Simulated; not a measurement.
# AlGaN2: normal modes and further scans, part 2 of 2

The task, for AlGaN2: get the zone-centre phonons and trace the energy along mode 4.

DFT LDA, scalar-relativistic, plane waves, PAW. The steps go on from the part before.

## Step 9: x = 0.175 Å

input.yaml reads:

```yaml
crystal:
  lattice:
    - [3.1194020693, 0.0, 0.0]
    - [-1.5597010346, 2.7014814366, 0.0]
    - [0.0, 0.0, 5.0520926231]
  atoms:
    - { symbol: Al, position: [0.0561004949, 0.0, 0.999515185] }
    - { symbol: Ga, position: [0.6382957507, 0.3333333333, 0.4972036946] }
    - { symbol: "N", position: [0.7194002146, 0.3333333333, 0.1128429955] }
    - { symbol: "N", position: [-0.0195767184, 0.0, 0.6268381348] }
basis:
  ecutwfc: 420
kpoints:
  mp_grid: { grid: [12, 12, 6] }
hamiltonian:
  xc: lda
scf:
  occupations: { method: gaussian, width: 0.05 }
output:
  forces: true
  stress: true
  eigenvalues: true
```

Started as:

```console
$ dft run input.yaml --threads 2 --pin off --max-ram 5120MiB --backend cpu --events-out ev --progress --plain --runs-dir out
```

What it wrote, cut to the lines that bear on the results:

```text
Warning: RAYON_NUM_THREADS=2 ignored (pool sized by the plan → 2); use --threads N
[...]
Pseudopotentials: kind: paw
Pseudopotential: Al, paw, valence charge 3, recommended cutoff 420 eV (normal), Al.paw
Pseudopotential: Ga, paw, valence charge 13, recommended cutoff 420 eV (normal), Ga.paw
Pseudopotential: N, paw, valence charge 5, recommended cutoff 420 eV (normal), N.paw
Functional definition: SPW92
[...]
Crystal: 4 atoms, lattice volume = 42.574 Å³
Basis set: ecut = 420 eV, 833 PW (Γ)
Bands: 17, of which v1, the nominal top of the filled ones, is band 13 counted from 1 (12 counted from 0)
Symmetry: 1 space group operations
Space group: P1 (ITA 1), of the structure as read, at distance tolerance 3.5e-5 Å
k-points: 436 of 864 (time reversal used)
[...]
SCF iter   1: F=—  HF=-4971.826787 eV  |F-HF|=—  |Δ(HF+E_count)|=         —  Δρ=1.19e-2  dr2=6.29e-2  ethr=1.77e-3  ⟨swp⟩=5.1  Hψ=36981  notcnv=0
[...]
SCF iter   6: F=-4971.807527 eV  HF=-4971.807527 eV  |F-HF|=7.97e-8  |Δ(HF+E_count)|=   4.62e-8  Δρ=1.00e-5  dr2=8.71e-8  ethr=3.85e-10  ⟨swp⟩=5.3  Hψ=35581  notcnv=0
[...]
SCF converged after 6 iterations
Free energy (F): -4971.807527 eV
[...]
E sigma→0 (E₀):  -4971.807527 eV
Fermi energy:    10.131356 eV
[...]
--- Forces (eV/Å), atoms counted from 1 ---
  atom   1  Al    -0.59419217    -0.05718434    -0.08442770
  atom   2  Ga     0.78054205     0.06818515    -0.13424590
  atom   3  N     -0.30246496     0.02594056     0.10681303
  atom   4  N      0.11609783    -0.03694368     0.11170081
[...]
--- Stress (GPa, compression-positive) ---
       -1.177304       0.024950      -0.860210
        0.024949       0.087771      -0.020811
       -0.860211      -0.020813      -0.466573
  P = ⅓ Tr σ = -0.5187 GPa (-5.187 kbar)
--- Band table (eV; the first three rows and the last of 436) ---
  k-point 0: bands = ["-7.1708", "-5.8489", "-4.7752", "-4.7715", "-4.4936", "-4.4786", "-3.5736", "1.7893", "7.4408", "7.4532", "8.3755", "8.5064", "8.6910", "11.5717", "14.1804", "18.0445", "18.6692"]
[...]
```

Wall time 16 s (2 threads of Arm Neoverse V1, shared host); peak memory 0.58 GiB.

## Step 10: At x = 0.125 Å

input.yaml reads:

```yaml
crystal:
  lattice:
    - [3.1194020693, 0.0, 0.0]
    - [-1.5597010346, 2.7014814366, 0.0]
    - [0.0, 0.0, 5.0520926231]
  atoms:
    - { symbol: Al, position: [0.0400717821, 0.0, 0.999515185] }
    - { symbol: Ga, position: [0.6464017267, 0.3333333333, 0.4972036946] }
    - { symbol: "N", position: [0.7043334866, 0.3333333333, 0.1128429955] }
    - { symbol: "N", position: [-0.0139833703, 0.0, 0.6268381348] }
basis:
  ecutwfc: 420
kpoints:
  mp_grid: { grid: [12, 12, 6] }
hamiltonian:
  xc: lda
scf:
  occupations: { method: gaussian, width: 0.05 }
output:
  forces: true
  stress: true
  eigenvalues: true
```

Started as:

```console
$ dft run input.yaml --threads 2 --pin off --max-ram 5120MiB --backend cpu --events-out ev --progress --plain --runs-dir out
```

What it wrote, cut to the lines that bear on the results:

```text
[...]
SCF converged after 6 iterations
Free energy (F): -4971.863696 eV
[...]
E sigma→0 (E₀):  -4971.863696 eV
Fermi energy:    10.127080 eV
[...]
--- Forces (eV/Å), atoms counted from 1 ---
  atom   1  Al    -0.42484930    -0.02948912    -0.04463440
  atom   2  Ga     0.55641628     0.03492602    -0.07085747
  atom   3  N     -0.21211118     0.01311159     0.05713501
  atom   4  N      0.08053141    -0.01854911     0.05819779
[...]
--- Stress (GPa, compression-positive) ---
       -0.608239       0.038801      -0.623627
        0.038800       0.032730      -0.010756
       -0.623628      -0.010758      -0.243478
  P = ⅓ Tr σ = -0.2730 GPa (-2.730 kbar)
--- Band table (eV; the first three rows and the last of 436) ---
  k-point 0: bands = ["-7.1734", "-5.8631", "-4.7664", "-4.7639", "-4.4803", "-4.4693", "-3.5599", "1.7727", "7.4256", "7.4345", "8.4200", "8.4820", "8.6514", "11.6027", "14.1834", "18.1644", "18.7624"]
[...]
```

Run time: 16 s. Hardware: 2 threads of Arm Neoverse V1, shared host; peak memory 0.59 GiB.

## Step 11: x = 0.075 Å

input.yaml reads:

```yaml
crystal:
  lattice:
    - [3.1194020693, 0.0, 0.0]
    - [-1.5597010346, 2.7014814366, 0.0]
    - [0.0, 0.0, 5.0520926231]
  atoms:
    - { symbol: Al, position: [0.0240430693, 0.0, 0.999515185] }
    - { symbol: Ga, position: [0.6545077027, 0.3333333333, 0.4972036946] }
    - { symbol: "N", position: [0.6892667586, 0.3333333333, 0.1128429955] }
    - { symbol: "N", position: [-0.0083900222, 0.0, 0.6268381348] }
basis:
  ecutwfc: 420
kpoints:
  mp_grid: { grid: [12, 12, 6] }
hamiltonian:
  xc: lda
scf:
  occupations: { method: gaussian, width: 0.05 }
output:
  forces: true
  stress: true
  eigenvalues: true
```

Started as:

```console
$ dft run input.yaml --threads 2 --pin off --max-ram 5120MiB --backend cpu --events-out ev --progress --plain --runs-dir out
```

What it wrote, cut to the lines that bear on the results:

```text
[...]
SCF converged after 6 iterations
Free energy (F): -4971.900972 eV
[...]
E sigma→0 (E₀):  -4971.900972 eV
Fermi energy:    10.117355 eV
[...]
--- Forces (eV/Å), atoms counted from 1 ---
  atom   1  Al    -0.25498213    -0.01069279    -0.01641630
  atom   2  Ga     0.33327556     0.01260608    -0.02625370
  atom   3  N     -0.12554158     0.00469036     0.02181914
  atom   4  N      0.04724014    -0.00660486     0.02069147
[...]
--- Stress (GPa, compression-positive) ---
       -0.233834       0.031897      -0.377953
        0.031896      -0.004388      -0.003902
       -0.377954      -0.003903      -0.065920
  P = ⅓ Tr σ = -0.1014 GPa (-1.014 kbar)
--- Band table (eV; the first three rows and the last of 436) ---
  k-point 0: bands = ["-7.1751", "-5.8728", "-4.7602", "-4.7588", "-4.4704", "-4.4637", "-3.5505", "1.7615", "7.4158", "7.4212", "8.4408", "8.4886", "8.6110", "11.6237", "14.1859", "18.2572", "18.8729"]
[...]
```

Wall time 16 s (2 threads of Arm Neoverse V1, shared host); peak memory 0.58 GiB.

## Step 12: Point x = 0.025 Å

input.yaml reads:

```yaml
crystal:
  lattice:
    - [3.1194020693, 0.0, 0.0]
    - [-1.5597010346, 2.7014814366, 0.0]
    - [0.0, 0.0, 5.0520926231]
  atoms:
    - { symbol: Al, position: [0.0080143564, 0.0, 0.999515185] }
    - { symbol: Ga, position: [0.6626136787, 0.3333333333, 0.4972036946] }
    - { symbol: "N", position: [0.6742000307, 0.3333333333, 0.1128429955] }
    - { symbol: "N", position: [-0.0027966741, 0.0, 0.6268381348] }
basis:
  ecutwfc: 420
kpoints:
  mp_grid: { grid: [12, 12, 6] }
hamiltonian:
  xc: lda
scf:
  occupations: { method: gaussian, width: 0.05 }
output:
  forces: true
  stress: true
  eigenvalues: true
```

Started as:

```console
$ dft run input.yaml --threads 2 --pin off --max-ram 5120MiB --backend cpu --events-out ev --progress --plain --runs-dir out
```

What it wrote, cut to the lines that bear on the results:

```text
Warning: RAYON_NUM_THREADS=2 ignored (pool sized by the plan → 2); use --threads N
[...]
[... 5 set-up lines as earlier in the session ...]
[...]
Crystal: 4 atoms, lattice volume = 42.574 Å³
Basis set: ecut = 420 eV, 833 PW (Γ)
Bands: 17, of which v1, the nominal top of the filled ones, is band 13 counted from 1 (12 counted from 0)
[... 2 set-up lines as earlier in the session ...]
k-points: 436 of 864 (time reversal used)
[...]
SCF iter   1: F=—  HF=-4971.938579 eV  |F-HF|=—  |Δ(HF+E_count)|=         —  Δρ=1.18e-2  dr2=6.19e-2  ethr=1.77e-3  ⟨swp⟩=5.1  Hψ=36977  notcnv=0
[...]
SCF iter   6: F=-4971.919553 eV  HF=-4971.919553 eV  |F-HF|=7.84e-8  |Δ(HF+E_count)|=   5.54e-8  Δρ=9.97e-6  dr2=8.48e-8  ethr=3.85e-10  ⟨swp⟩=5.4  Hψ=35808  notcnv=0
[...]
SCF converged after 6 iterations
Free energy (F): -4971.919553 eV
[...]
E sigma→0 (E₀):  -4971.919553 eV
Fermi energy:    10.101849 eV
[...]
--- Forces (eV/Å), atoms counted from 1 ---
  atom   1  Al    -0.08499600    -0.00119260    -0.00178233
  atom   2  Ga     0.11098395     0.00140249    -0.00323164
  atom   3  N     -0.04154513     0.00051962     0.00348543
  atom   4  N      0.01555444    -0.00072982     0.00136878
[...]
--- Stress (GPa, compression-positive) ---
       -0.048520       0.012092      -0.126615
        0.012091      -0.023107      -0.000434
       -0.126615      -0.000436       0.031811
  P = ⅓ Tr σ = -0.0133 GPa (-0.133 kbar)
--- Band table (eV; the first three rows and the last of 436) ---
  k-point 0: bands = ["-7.1760", "-5.8777", "-4.7569", "-4.7564", "-4.4643", "-4.4620", "-3.5458", "1.7559", "7.4118", "7.4135", "8.4372", "8.5272", "8.5695", "11.6342", "14.1873", "18.3081", "19.0086"]
[...]
```

Wall time 16 s (2 threads of Arm Neoverse V1, shared host); peak memory 0.58 GiB.

## Step 13: All points together

All points in order; energies are free energies above the reference cell:

| x (Å) | ΔE (meV/cell) | force along the mode (eV/Å) | pressure (GPa) | gap on the mesh (eV) |
| --- | --- | --- | --- | --- |
| -0.200 | 149.6 | 1.505 | -0.7 | 2.84 |
| -0.100 | 37.2 | 0.745 | -0.2 | 2.98 |
| 0.000 | 0.0 | 0.000 | 0.0 | 3.09 |
| 0.025 | 2.3 | -0.186 | 0.0 | 3.06 |
| 0.050 | 9.3 | -0.372 | 0.0 | 3.04 |
| 0.075 | 20.9 | -0.558 | -0.1 | 3.01 |
| 0.125 | 58.2 | -0.934 | -0.3 | 2.95 |
| 0.150 | 83.9 | -1.123 | -0.4 | 2.92 |
| 0.175 | 114.3 | -1.314 | -0.5 | 2.88 |

Not run, since symmetry makes them alike: 0.200 repeats -0.200, -0.150 repeats 0.150, 0.100 repeats -0.100, -0.050 repeats 0.050. Energy, pressure and gap are the same there.

## Step 14: Summary of results

The summary covers parts 1 to 2.

```
                                                               quantity                  value
                                                                  modes  12 from 0 to 716 cm⁻¹
                   harmonic wavenumber of the mode (freezing in a mode)               185 cm⁻¹
the same from the force at an amplitude of 0.025 Å (freezing in a mode)               185 cm⁻¹
```

Normal modes: the cell is stable against its own zone-centre modes, which says nothing of other wave vectors. Freezing in a mode: the force at the smallest amplitude gives 185 cm⁻¹ against 185 cm⁻¹ from the phonon run, so the curve is close to a parabola there. No sampled point lies below the undisturbed cell. The gap on the mesh stays between 2.84 and 3.09 eV.
